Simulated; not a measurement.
# Cu3Sn: a line through an energy map

How does the energy of Cu3Sn (P6_3/mmc, No. 194; 8 atoms in the cell) vary with c/a of the conventional cell, at volume per atom = 12.720 Å³?

Program: an electronic-structure code. Level of theory: DFT PBEsol, scalar-relativistic, plane waves, PAW. These are calculated values, not measurements.

16 further runs of the same task are left out: 16 set aside as unsound or not needed.

### Step 1. The structure to begin with

It takes space group P6_3/mmc (No. 194, hexagonal). The conventional cell has a = 5.482 Å, b = 5.482 Å, c = 4.250 Å, α = 90.00°, β = 90.00°, γ = 120.00°. Cu (site symmetry mm2) is surrounded by 8 Cu at 2.56 to 2.92 Å and 4 Sn at 2.71 to 2.74 Å. Sn (site symmetry -6m2) is surrounded by 12 Cu at 2.71 to 2.74 Å.

As a file:

```cif
data_structure
_symmetry_space_group_name_H-M 'P 1'
_symmetry_Int_Tables_number 1
_cell_length_a 5.4817
_cell_length_b 5.4817
_cell_length_c 4.2504
_cell_angle_alpha 90.000
_cell_angle_beta 90.000
_cell_angle_gamma 120.000
_cell_volume 110.61
loop_
_atom_site_label
_atom_site_type_symbol
_atom_site_fract_x
_atom_site_fract_y
_atom_site_fract_z
_atom_site_occupancy
Cu1 Cu 0.15575 0.84425 0.75000 1
Cu2 Cu 0.31151 0.15575 0.25000 1
Cu3 Cu 0.84425 0.68849 0.25000 1
Cu4 Cu 0.15575 0.31151 0.75000 1
Cu5 Cu 0.68849 0.84425 0.75000 1
Cu6 Cu 0.84425 0.15575 0.25000 1
Sn1 Sn 0.33333 0.66667 0.25000 1
Sn2 Sn 0.66667 0.33333 0.75000 1
```

It goes back to an entry of the Materials Project, which need not be the stable form.

It is the result of an earlier relaxation at this level (volume 13.83 Å³/atom; gap on the mesh: none (metal)).

### Step 2. Plan of the line

The energy is mapped over volume and the cell's shape.

First coordinate, volume per atom: 7 values from 12.720 to 14.932 Å³. Second coordinate, c/a of the conventional cell: 7 values from 0.687 to 0.875.

Nothing else is relaxed (fractional coordinates fixed). Energies count from the relaxed crystal. Points are written as (first, second).

### Step 3. Point (12.720 Å³, 0.687)

input.yaml reads:

```yaml
crystal:
  lattice:
    - [5.5500901945, 0.0, 0.0]
    - [-2.7750450973, 4.8065191017, 0.0]
    - [0.0, 0.0, 3.8145769907]
  atoms:
    - { symbol: Cu, position: [0.155752779, 0.844247221, 0.75] }
    - { symbol: Cu, position: [0.311505558, 0.155752779, 0.25] }
    - { symbol: Cu, position: [0.844247221, 0.688494442, 0.25] }
    - { symbol: Cu, position: [0.155752779, 0.311505558, 0.75] }
    - { symbol: Cu, position: [0.688494442, 0.844247221, 0.75] }
    - { symbol: Cu, position: [0.844247221, 0.155752779, 0.25] }
    - { symbol: Sn, position: [0.3333333333, 0.6666666667, 0.25] }
    - { symbol: Sn, position: [0.6666666667, 0.3333333333, 0.75] }
basis:
  ecutwfc: 520.0
kpoints:
  mp_grid: { grid: [9, 9, 10] }
hamiltonian:
  xc: pbesol
  pseudopotentials: { kind: paw, paw: { folder: soft_1 } }
scf:
  occupations: { method: gaussian, width: 0.15 }
output:
  forces: true
  stress: true
  eigenvalues: true
```

Launch:

```sh
dft run input.yaml --threads 4 --pin off --max-ram 8192MiB --backend cpu --events-out ev --progress --plain --runs-dir out
```

Standard output (excerpt; [...] marks lines left out):

```text
Warning: <dir> the record states the generating functional pbe (its physics header spells it `PBE`), which answers neither for hamiltonian.xc's functional nor for the pbesol family's — results may be inconsistent (PPs are generated against a specific XC)
[...]
Warning: RAYON_NUM_THREADS=4 ignored (pool sized by the plan → 4); use --threads N
[...]
Pseudopotentials: kind: paw
Pseudopotential: Cu, paw, valence charge 19, recommended cutoff 420 eV (normal), <dir>
Pseudopotential: Sn, paw, valence charge 14, recommended cutoff 420 eV (normal), <dir>
Functional definition: PBEsol
[...]
Crystal: 8 atoms, lattice volume = 101.760 Å³
Basis set: ecut = 520 eV, 2757 PW (Γ), exchange–correlation on 90×90×60 points (8 copies of the dense FFT grid, shifted against one another)
Bands: 86, of which v1, the nominal top of the filled ones, is band 71 counted from 1 (70 counted from 0)
Symmetry: 24 space group operations
Space group: P63/mmc (ITA 194), of the structure as read, at distance tolerance 4.7e-5 Å
k-points: 72 of 810
[...]
SCF iter   1: F=—  HF=-51438.343756 eV  |F-HF|=—  |Δ(HF+E_count)|=         —  Δρ=2.49e-1  dr2=3.89e1  ethr=3.10e-3  ⟨swp⟩=5.3  Hψ=22301  notcnv=0  defer=100
[...]
SCF iter  10: F=-51431.710896 eV  HF=-51431.710896 eV  |F-HF|=3.54e-9  |Δ(HF+E_count)|=   2.85e-8  Δρ=1.49e-6  dr2=2.13e-9  ethr=7.04e-11  ⟨swp⟩=10.2  Hψ=29208  notcnv=0
[...]
SCF converged after 10 iterations
Free energy (F): -51431.710896 eV
[...]
E sigma→0 (E₀):  -51431.698257 eV
Entropy (-TS):   -0.025277 eV (-3.160 meV/atom)
Fermi energy:    18.149956 eV
[...]
--- Forces (eV/Å), atoms counted from 1 ---
  atom   1  Cu    -0.17039707     0.09837880     0.00000000
  atom   2  Cu    -0.17039707    -0.09837880     0.00000000
  atom   3  Cu    -0.00000000     0.19675759     0.00000000
  atom   4  Cu     0.00000000    -0.19675759     0.00000000
  atom   5  Cu     0.17039707     0.09837880     0.00000000
  atom   6  Cu     0.17039707    -0.09837880     0.00000000
  atom   7  Sn     0.00000000     0.00000000     0.00000000
  atom   8  Sn    -0.00000000    -0.00000000     0.00000000
[...]
--- Stress (GPa, compression-positive) ---
       11.360502      -0.000000      -0.000000
       -0.000000      11.360502      -0.000000
       -0.000000      -0.000000      27.616947
  P = ⅓ Tr σ = 16.7793 GPa (167.793 kbar)
--- Band table (eV; the first three rows and the last of 72) ---
[...]
```

It took 31 s on 4 threads of Arm Neoverse N1, shared host; peak memory 0.96 GiB.

On the map this point reads 103 meV/atom.

### Step 4. The run at (12.720 Å³, 0.775)

input.yaml, as its differences from that of step 3:

```diff
@@ -2,5 +2,5 @@
   lattice:
-    - [5.5500901945, 0.0, 0.0]
-    - [-2.7750450973, 4.8065191017, 0.0]
-    - [0.0, 0.0, 3.8145769907]
+    - [5.3314045334, 0.0, 0.0]
+    - [-2.6657022667, 4.6171317638, 0.0]
+    - [0.0, 0.0, 4.1339307073]
   atoms:
```

Launch:

```sh
dft run input.yaml --threads 4 --pin off --max-ram 8192MiB --backend cpu --events-out ev --progress --plain --runs-dir out
```

Standard output (excerpt; [...] marks lines left out):

```text
Warning: <dir> the record states the generating functional pbe (its physics header spells it `PBE`), which answers neither for hamiltonian.xc's functional nor for the pbesol family's — results may be inconsistent (PPs are generated against a specific XC)
[...]
Warning: RAYON_NUM_THREADS=4 ignored (pool sized by the plan → 4); use --threads N
[...]
Pseudopotentials: kind: paw
Pseudopotential: Cu, paw, valence charge 19, recommended cutoff 420 eV (normal), <dir>
Pseudopotential: Sn, paw, valence charge 14, recommended cutoff 420 eV (normal), <dir>
Functional definition: PBEsol
[...]
Crystal: 8 atoms, lattice volume = 101.760 Å³
Basis set: ecut = 520 eV, 2727 PW (Γ), exchange–correlation on 80×80×64 points (8 copies of the dense FFT grid, shifted against one another)
Bands: 86, of which v1, the nominal top of the filled ones, is band 71 counted from 1 (70 counted from 0)
Symmetry: 24 space group operations
Space group: P63/mmc (ITA 194), of the structure as read, at distance tolerance 4.7e-5 Å
k-points: 72 of 810
[...]
SCF iter  10: F=-51432.184223 eV  HF=-51432.184223 eV  |F-HF|=2.82e-9  |Δ(HF+E_count)|=   2.61e-8  Δρ=1.41e-6  dr2=2.21e-9  ethr=7.04e-11  ⟨swp⟩=10.1  Hψ=28945  notcnv=0
[...]
SCF converged after 10 iterations
Free energy (F): -51432.184223 eV
[...]
E sigma→0 (E₀):  -51432.174994 eV
Entropy (-TS):   -0.018458 eV (-2.307 meV/atom)
Fermi energy:    18.230231 eV
[...]
--- Forces (eV/Å), atoms counted from 1 ---
  atom   1  Cu     0.13681877    -0.07899235     0.00000000
  atom   2  Cu     0.13681877     0.07899235     0.00000000
  atom   3  Cu     0.00000000    -0.15798471     0.00000000
  atom   4  Cu    -0.00000000     0.15798471     0.00000000
  atom   5  Cu    -0.13681877    -0.07899235     0.00000000
  atom   6  Cu    -0.13681877     0.07899235     0.00000000
  atom   7  Sn    -0.00000000     0.00000000     0.00000000
  atom   8  Sn     0.00000000    -0.00000000     0.00000000
[...]
--- Stress (GPa, compression-positive) ---
       13.433965      -0.000000       0.000000
       -0.000000      13.433965       0.000000
        0.000000       0.000000      14.199047
  P = ⅓ Tr σ = 13.6890 GPa (136.890 kbar)
--- Band table (eV; the first three rows and the last of 72) ---
[...]
```

Run time: 30 s. Hardware: 4 threads of Arm Neoverse N1, shared host; peak memory 0.95 GiB.

That is 43 meV/atom from the zero.

### Step 5. A further run, with the input changed

input.yaml, as its differences from that of step 4:

```diff
@@ -21,7 +21,9 @@
   pseudopotentials: { kind: paw, paw: { folder: soft_1 } }
+  hubbard: { sites: [{ species: Cu, l: d, u_eff: -5.0 }] }
 scf:
   occupations: { method: gaussian, width: 0.15 }
+  max_iter: 50
 output:
   forces: true
+  eigenvalues: true
   stress: true
-  eigenvalues: true
```

Launch:

```sh
dft run input.yaml --threads 4 --pin off --max-ram 8192MiB --backend cpu --events-out ev --progress --plain --runs-dir out
```

Standard output (excerpt; [...] marks lines left out):

```text
Warning: <dir> the record states the generating functional pbe (its physics header spells it `PBE`), which answers neither for hamiltonian.xc's functional nor for the pbesol family's — results may be inconsistent (PPs are generated against a specific XC)
[...]
Warning: RAYON_NUM_THREADS=4 ignored (pool sized by the plan → 4); use --threads N
Cu: projections on atomic orbitals take those of the free atom [Ne] 3s2 3p6 3d10 4s1, of charge +0.00 (hamiltonian.pseudopotentials.projection_atoms); the dataset's partial waves leave at most 2.0e-6 of an orbital's norm unspanned inside its sphere
Sn: projections on atomic orbitals take those of the free atom [Kr] 4d10 5s2 5p2, of charge +0.00 (hamiltonian.pseudopotentials.projection_atoms); the dataset's partial waves leave at most 5.1e-6 of an orbital's norm unspanned inside its sphere
[...]
Pseudopotentials: kind: paw
Pseudopotential: Cu, paw, valence charge 19, recommended cutoff 420 eV (normal), <dir>
Pseudopotential: Sn, paw, valence charge 14, recommended cutoff 420 eV (normal), <dir>
[...]
SCF iter  11: F=-51436.304835 eV  HF=-51436.304835 eV  |F-HF|=2.42e-8  |Δ(HF+E_count)|=   3.12e-8  Δρ=3.05e-6  dr2=1.07e-8  ethr=7.04e-11  ⟨swp⟩=10.5  Hψ=30040  notcnv=0
[...]
SCF converged after 11 iterations
Free energy (F): -51436.304835 eV
[...]
E sigma→0 (E₀):  -51436.290412 eV
Entropy (-TS):   -0.028847 eV (-3.606 meV/atom)
Fermi energy:    18.681860 eV
[...]
--- Forces (eV/Å), atoms counted from 1 ---
  atom   1  Cu     0.14822295    -0.08557656     0.00000000
  atom   2  Cu     0.14822295     0.08557656     0.00000000
  atom   3  Cu     0.00000000    -0.17115313     0.00000000
  atom   4  Cu    -0.00000000     0.17115313     0.00000000
  atom   5  Cu    -0.14822295    -0.08557656     0.00000000
  atom   6  Cu    -0.14822295     0.08557656     0.00000000
  atom   7  Sn    -0.00000000     0.00000000     0.00000000
  atom   8  Sn    -0.00000000    -0.00000000     0.00000000
[...]
--- Stress (GPa, compression-positive) ---
       13.603582       0.000000       0.000000
        0.000000      13.603582       0.000000
        0.000000       0.000000      14.184875
  P = ⅓ Tr σ = 13.7973 GPa (137.973 kbar)
--- Band table (eV; the first three rows and the last of 72) ---
[...]
Occupation matrices written to <dir>
```

Wall time 42 s (4 threads of Arm Neoverse N1, shared host); peak memory 1.3 GiB.

### Step 6. Checking the result

The run converged and reported no error, with warnings (pseudo functional mismatch). Its log warns: «<dir> the record states the generating functional pbe (its physics header spells it `PBE`) ...»

Look at the input: hamiltonian.hubbard.sites is [{species: Cu, l: d, u_eff: -5.0}]. The Hubbard parameter is far from any physical value.

To undo it: delete hamiltonian.hubbard.sites.

| run | ending | energy change | pressure (GPa) | gap (eV) | force (eV/Å) | cycles | time |
| --- | --- | --- | --- | --- | --- | --- | --- |
| step 4 | converged | 0 | 13.7 | 0.00 | 0.16 | 10 | 30 s |
| altered | converged | -515.1 meV/atom (U changed: no physical gain or loss) | 13.8 | 0.00 | 0.17 | 11 | 42 s |

Changing the Hubbard U moves the energy by -515.1 meV/atom. The U term adds an energy of its own, so the shift says nothing about which run is better. Cost: 11 SCF cycles against 10.

### Step 7. The run at (12.720 Å³, 0.807)

input.yaml, as its differences from that of step 4:

```diff
@@ -2,5 +2,5 @@
   lattice:
-    - [5.3314045334, 0.0, 0.0]
-    - [-2.6657022667, 4.6171317638, 0.0]
-    - [0.0, 0.0, 4.1339307073]
+    - [5.2604363623, 0.0, 0.0]
+    - [-2.6302181811, 4.5556715247, 0.0]
+    - [0.0, 0.0, 4.2462242316]
   atoms:
```

Launch:

```sh
dft run input.yaml --threads 4 --pin off --max-ram 8192MiB --backend cpu --events-out ev --progress --plain --runs-dir out
```

Standard output (excerpt; [...] marks lines left out):

```text
Warning: <dir> the record states the generating functional pbe (its physics header spells it `PBE`), which answers neither for hamiltonian.xc's functional nor for the pbesol family's — results may be inconsistent (PPs are generated against a specific XC)
[...]
Warning: RAYON_NUM_THREADS=4 ignored (pool sized by the plan → 4); use --threads N
[...]
Pseudopotentials: kind: paw
Pseudopotential: Cu, paw, valence charge 19, recommended cutoff 420 eV (normal), <dir>
Pseudopotential: Sn, paw, valence charge 14, recommended cutoff 420 eV (normal), <dir>
Functional definition: PBEsol
[...]
Crystal: 8 atoms, lattice volume = 101.760 Å³
Basis set: ecut = 520 eV, 2739 PW (Γ), exchange–correlation on 80×80×64 points (8 copies of the dense FFT grid, shifted against one another)
Bands: 86, of which v1, the nominal top of the filled ones, is band 71 counted from 1 (70 counted from 0)
Symmetry: 24 space group operations
Space group: P63/mmc (ITA 194), of the structure as read, at distance tolerance 4.7e-5 Å
k-points: 72 of 810
[...]
SCF iter  10: F=-51432.141448 eV  HF=-51432.141448 eV  |F-HF|=2.95e-9  |Δ(HF+E_count)|=   2.56e-8  Δρ=1.40e-6  dr2=2.45e-9  ethr=7.04e-11  ⟨swp⟩=10.0  Hψ=28700  notcnv=0
[...]
SCF converged after 10 iterations
Free energy (F): -51432.141448 eV
[...]
E sigma→0 (E₀):  -51432.129806 eV
Entropy (-TS):   -0.023284 eV (-2.910 meV/atom)
Fermi energy:    18.206590 eV
[...]
--- Forces (eV/Å), atoms counted from 1 ---
  atom   1  Cu     0.26781932    -0.15462556     0.00000000
  atom   2  Cu     0.26781932     0.15462556     0.00000000
  atom   3  Cu    -0.00000000    -0.30925111     0.00000000
  atom   4  Cu     0.00000000     0.30925111     0.00000000
  atom   5  Cu    -0.26781932    -0.15462556     0.00000000
  atom   6  Cu    -0.26781932     0.15462556     0.00000000
  atom   7  Sn     0.00000000     0.00000000     0.00000000
  atom   8  Sn    -0.00000000    -0.00000000     0.00000000
[...]
--- Stress (GPa, compression-positive) ---
       15.520078      -0.000000       0.000000
       -0.000000      15.520078       0.000000
        0.000000       0.000000       9.711810
  P = ⅓ Tr σ = 13.5840 GPa (135.840 kbar)
--- Band table (eV; the first three rows and the last of 72) ---
[...]
```

Run time: 30 s. Hardware: 4 threads of Arm Neoverse N1, shared host; peak memory 0.95 GiB.

That is 49 meV/atom from the zero.

### Step 8. Point (12.720 Å³, 0.840)

input.yaml, as its differences from that of step 7:

```diff
@@ -2,5 +2,5 @@
   lattice:
-    - [5.2604363623, 0.0, 0.0]
-    - [-2.6302181811, 4.5556715247, 0.0]
-    - [0.0, 0.0, 4.2462242316]
+    - [5.190438318, 0.0, 0.0]
+    - [-2.595219159, 4.4950514402, 0.0]
+    - [0.0, 0.0, 4.3615253187]
   atoms:
```

Launch:

```sh
dft run input.yaml --threads 4 --pin off --max-ram 8192MiB --backend cpu --events-out ev --progress --plain --runs-dir out
```

Standard output (excerpt; [...] marks lines left out):

```text
Warning: <dir> the record states the generating functional pbe (its physics header spells it `PBE`), which answers neither for hamiltonian.xc's functional nor for the pbesol family's — results may be inconsistent (PPs are generated against a specific XC)
[...]
Warning: RAYON_NUM_THREADS=4 ignored (pool sized by the plan → 4); use --threads N
[...]
Pseudopotentials: kind: paw
Pseudopotential: Cu, paw, valence charge 19, recommended cutoff 420 eV (normal), <dir>
Pseudopotential: Sn, paw, valence charge 14, recommended cutoff 420 eV (normal), <dir>
Functional definition: PBEsol
[...]
Crystal: 8 atoms, lattice volume = 101.760 Å³
Basis set: ecut = 520 eV, 2765 PW (Γ), exchange–correlation on 80×80×72 points (8 copies of the dense FFT grid, shifted against one another)
Bands: 86, of which v1, the nominal top of the filled ones, is band 71 counted from 1 (70 counted from 0)
Symmetry: 24 space group operations
Space group: P63/mmc (ITA 194), of the structure as read, at distance tolerance 4.7e-5 Å
k-points: 72 of 810
[...]
SCF iter  10: F=-51431.985954 eV  HF=-51431.985954 eV  |F-HF|=3.30e-9  |Δ(HF+E_count)|=   2.54e-8  Δρ=1.44e-6  dr2=2.82e-9  ethr=7.04e-11  ⟨swp⟩=9.9  Hψ=28923  notcnv=0
[...]
SCF converged after 10 iterations
Free energy (F): -51431.985954 eV
[...]
E sigma→0 (E₀):  -51431.973073 eV
Entropy (-TS):   -0.025762 eV (-3.220 meV/atom)
Fermi energy:    18.188811 eV
[...]
--- Forces (eV/Å), atoms counted from 1 ---
  atom   1  Cu     0.40418277    -0.23335503     0.00000000
  atom   2  Cu     0.40418277     0.23335503     0.00000000
  atom   3  Cu     0.00000000    -0.46671006     0.00000000
  atom   4  Cu    -0.00000000     0.46671006     0.00000000
  atom   5  Cu    -0.40418277    -0.23335503     0.00000000
  atom   6  Cu    -0.40418277     0.23335503     0.00000000
  atom   7  Sn    -0.00000000     0.00000000     0.00000000
  atom   8  Sn     0.00000000    -0.00000000     0.00000000
[...]
--- Stress (GPa, compression-positive) ---
       18.291732      -0.000000       0.000000
       -0.000000      18.291732       0.000000
        0.000000       0.000000       5.876522
  P = ⅓ Tr σ = 14.1533 GPa (141.533 kbar)
--- Band table (eV; the first three rows and the last of 72) ---
[...]
```

Wall time 31 s (4 threads of Arm Neoverse N1, shared host); peak memory 0.96 GiB.

Energy on the map's scale: 68 meV/atom.

### Step 9. The run at (12.720 Å³, 0.875)

input.yaml, as its differences from that of step 8:

```diff
@@ -2,5 +2,5 @@
   lattice:
-    - [5.190438318, 0.0, 0.0]
-    - [-2.595219159, 4.4950514402, 0.0]
-    - [0.0, 0.0, 4.3615253187]
+    - [5.1212883692, 0.0, 0.0]
+    - [-2.5606441846, 4.4351658278, 0.0]
+    - [0.0, 0.0, 4.4801030653]
   atoms:
```

Launch:

```sh
dft run input.yaml --threads 4 --pin off --max-ram 8192MiB --backend cpu --events-out ev --progress --plain --runs-dir out
```

Standard output (excerpt; [...] marks lines left out):

```text
Warning: <dir> the record states the generating functional pbe (its physics header spells it `PBE`), which answers neither for hamiltonian.xc's functional nor for the pbesol family's — results may be inconsistent (PPs are generated against a specific XC)
[...]
Warning: RAYON_NUM_THREADS=4 ignored (pool sized by the plan → 4); use --threads N
[...]
Pseudopotentials: kind: paw
Pseudopotential: Cu, paw, valence charge 19, recommended cutoff 420 eV (normal), <dir>
Pseudopotential: Sn, paw, valence charge 14, recommended cutoff 420 eV (normal), <dir>
Functional definition: PBEsol
[...]
Crystal: 8 atoms, lattice volume = 101.760 Å³
Basis set: ecut = 520 eV, 2813 PW (Γ), exchange–correlation on 80×80×72 points (8 copies of the dense FFT grid, shifted against one another)
Bands: 86, of which v1, the nominal top of the filled ones, is band 71 counted from 1 (70 counted from 0)
Symmetry: 24 space group operations
Space group: P63/mmc (ITA 194), of the structure as read, at distance tolerance 4.7e-5 Å
k-points: 72 of 810
[...]
SCF iter  10: F=-51431.731247 eV  HF=-51431.731247 eV  |F-HF|=3.72e-9  |Δ(HF+E_count)|=   2.69e-8  Δρ=1.56e-6  dr2=3.50e-9  ethr=7.04e-11  ⟨swp⟩=10.0  Hψ=29103  notcnv=0
[...]
SCF converged after 10 iterations
Free energy (F): -51431.731247 eV
[...]
E sigma→0 (E₀):  -51431.716235 eV
Entropy (-TS):   -0.030025 eV (-3.753 meV/atom)
Fermi energy:    18.173082 eV
[...]
--- Forces (eV/Å), atoms counted from 1 ---
  atom   1  Cu     0.55788698    -0.32209620     0.00000000
  atom   2  Cu     0.55788698     0.32209620     0.00000000
  atom   3  Cu     0.00000000    -0.64419240     0.00000000
  atom   4  Cu     0.00000000     0.64419240     0.00000000
  atom   5  Cu    -0.55788698    -0.32209620     0.00000000
  atom   6  Cu    -0.55788698     0.32209620     0.00000000
  atom   7  Sn    -0.00000000    -0.00000000     0.00000000
  atom   8  Sn     0.00000000     0.00000000     0.00000000
[...]
--- Stress (GPa, compression-positive) ---
       21.248337       0.000000       0.000000
       -0.000000      21.248337       0.000000
        0.000000       0.000000       4.271572
  P = ⅓ Tr σ = 15.5894 GPa (155.894 kbar)
--- Band table (eV; the first three rows and the last of 72) ---
[...]
```

Run time: 31 s. Hardware: 4 threads of Arm Neoverse N1, shared host; peak memory 0.96 GiB.

On the map this point reads 100 meV/atom.

### Step 10. The line in numbers

| c/a of the conventional cell | step | energy (meV/atom) | slope (meV/atom per unit) | pressure (GPa) | largest force on an atom (eV/Å) |
| --- | --- | --- | --- | --- | --- |
| 0.687 | 3 | 103 | −1252 | 16.78 | 0.20 |
| 0.716 | – | 73 | −899 | 15.38 | 0.10 |
| 0.745 | – | 52 | −499 | 14.30 | 0.02 |
| 0.775 | 4 | 43 | −52 | 13.69 | 0.16 |
| 0.807 | 7 | 49 | 381 | 13.58 | 0.31 |
| 0.840 | 8 | 68 | 782 | 14.15 | 0.47 |
| 0.875 | 9 | 100 | 1027 | 15.59 | 0.64 |

Energies count from the relaxed crystal. Rows without a step come from runs not printed here or follow by symmetry. Slopes come from the forces (and the stress, where the cell changes), not from differences of energies.

| run | outcome |
| --- | --- |
| step 5, run with hubbard.sites [{species: Cu, l: d, u_eff: -5.0}] (against step 4) | converged, 11 SCF cycles |

**Reading.** The lowest point of the line is at 0.775, 43 meV/atom from the zero. A fit to energies and slopes at the lowest point and its two neighbours puts the minimum at 0.7791, with a curvature of about 14000 meV/atom per (unit)². The highest point computed, at 0.687, lies 59 meV/atom above the lowest. This is one cut through a surface in two coordinates; the map's lowest point lies off it.
